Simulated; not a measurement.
# Sr4SO3 (Pm-3m): scan of one input key

Aim: a scan of one input key, for Sr4SO3 (Pm-3m), run from a script.

Computed with an electronic-structure code through its Python package. Level of theory: DFT PBE, plane waves, PAW.

### Step 1. Starting point

It takes space group Pm-3m (No. 221, cubic). The conventional cell has a = 5.486 Å, b = 5.486 Å, c = 5.486 Å, α = 90.00°, β = 90.00°, γ = 90.00°. Sr (site symmetry m-3m) has 6 O at 2.74 Å as nearest neighbours. Sr (site symmetry 4/mmm) has 2 S at 2.74 Å and 4 O at 2.74 Å as nearest neighbours. Around S (site symmetry m-3m) lie 6 Sr at 2.74 Å. O (site symmetry 4/mmm) has 6 Sr at 2.74 Å as nearest neighbours.

The script holds or builds the structure itself.

### Step 2. The script

File edit_sr4so3.py:

```python
# -*- coding: utf-8 -*-
import dft as az
from ase import Atoms


def main():
    atoms = Atoms(
        ["Sr", "Sr", "Sr", "Sr", "S", "O", "O", "O"],
        scaled_positions=[
            (0.0, 0.0, 0.0),
            (0.5, 0.5, 0.0),
            (0.5, 0.0, 0.5),
            (0.0, 0.5, 0.5),
            (0.5, 0.5, 0.5),
            (0.5, 0.0, 0.0),
            (0.0, 0.5, 0.0),
            (0.0, 0.0, 0.5),
        ],
        cell=[
            (5.485531, 0.0, 0.0),
            (0.0, 5.485531, 0.0),
            (0.0, 0.0, 5.485531),
        ],
        pbc=True,
    )
    xtal = az.Crystal.from_ase(atoms)

    calculation = (
        xtal.calculation()
        .functional("PBE")
        .kpoints(4, 4, 4)
        .occupations("fixed")
        .band_table()
    )
    typed = calculation.input()
    rows = []
    for value in [2, 6, 12]:
        edited = typed.set(az.key.scf.n_extra_bands, value)
        data = az.Session.from_dict(edited).plan().execute().report
        rows.append((value, data["free_energy_ev"], data["n_iterations"], len(data["eigenvalues_ev"][0]) if "eigenvalues_ev" in data else 0))
    print("   extra bands            F eV      iterations    bands listed")
    for row in rows:
        print(f"{str(row[0]):>14s}  {row[1]:14.5f}  {row[2]:14d}  {row[3]:14d}")


if __name__ == "__main__":
    main()
```

### Step 3. The input behind the calls

The package turns the script's settings into the engine's input (first run):

```yaml
crystal:
  lattice:
    - [5.485531, 0.0, 0.0]
    - [0.0, 5.485531, 0.0]
    - [0.0, 0.0, 5.485531]
  atoms:
    - { symbol: Sr, position: [0.0, 0.0, 0.0] }
    - { symbol: Sr, position: [0.5, 0.5, 0.0] }
    - { symbol: Sr, position: [0.5, 0.0, 0.5] }
    - { symbol: Sr, position: [0.0, 0.5, 0.5] }
    - { symbol: S, position: [0.5, 0.5, 0.5] }
    - { symbol: O, position: [0.5, 0.0, 0.0] }
    - { symbol: O, position: [0.0, 0.5, 0.0] }
    - { symbol: O, position: [0.0, 0.0, 0.5] }
kpoints:
  mp_grid:
    grid: [4, 4, 4]
hamiltonian:
  xc: pbe
scf:
  occupations:
    method: fixed
  n_extra_bands: 2
output:
  eigenvalues: true
```

### Step 4. Running it

The run is started by

```
> python edit_sr4so3.py
```

Output:

```text
DeckWarning: basis.ecutwfc = 420 eV, auto-derived from the records' recommended cutoffs: set by Sr (normal level)
   extra bands            F eV      iterations    bands listed
             2    -16792.87768               7              34
             6    -16792.87768               7              38
            12    -16792.87768               7              44
```

(Warnings from the package without file and line, repeats left out.)

It took 8.3 s on 1 thread of AMD EPYC 7R13 (Zen 3), shared host; peak memory 0.47 GiB.

### Step 5. Inputs of later runs

The engine's inputs for the other runs:

Run 2, against run 1:

```diff
@@ -23 +23 @@
-  n_extra_bands: 2
+  n_extra_bands: 6
```

Run 3, against run 1:

```diff
@@ -23 +23 @@
-  n_extra_bands: 2
+  n_extra_bands: 12
```

### Step 6. The engine's runs

One row for each of the 3 runs:

| run | scf.n_extra_bands | energy from run 3 (meV/atom) | gap on the mesh (eV) | SCF cycles | CPU time (s) |
| --- | --- | --- | --- | --- | --- |
| 1 | 2 | 0.00 | 2.71 | 7 | 2.1 |
| 2 | 6 | 0.00 | 2.71 | 7 | 2.4 |
| 3 | 12 | 0.00 | 2.71 | 7 | 2.5 |

### Step 7. Results

| quantity | value |
| --- | --- |
| runs compared | 3 |
| last run but one, from the last | +0.00 meV/atom |
| within 5 meV/atom of the last run from | 2 |

**Reading.** From scf.n_extra_bands 2 on, the energy stays within 1 meV/atom of the last run. Absolute energies stand on the zero of these potentials, so only differences at equal settings mean something. A total without «per atom» is that of the cell as typed. This cell is a computed structure, which may not be the phase found in nature.
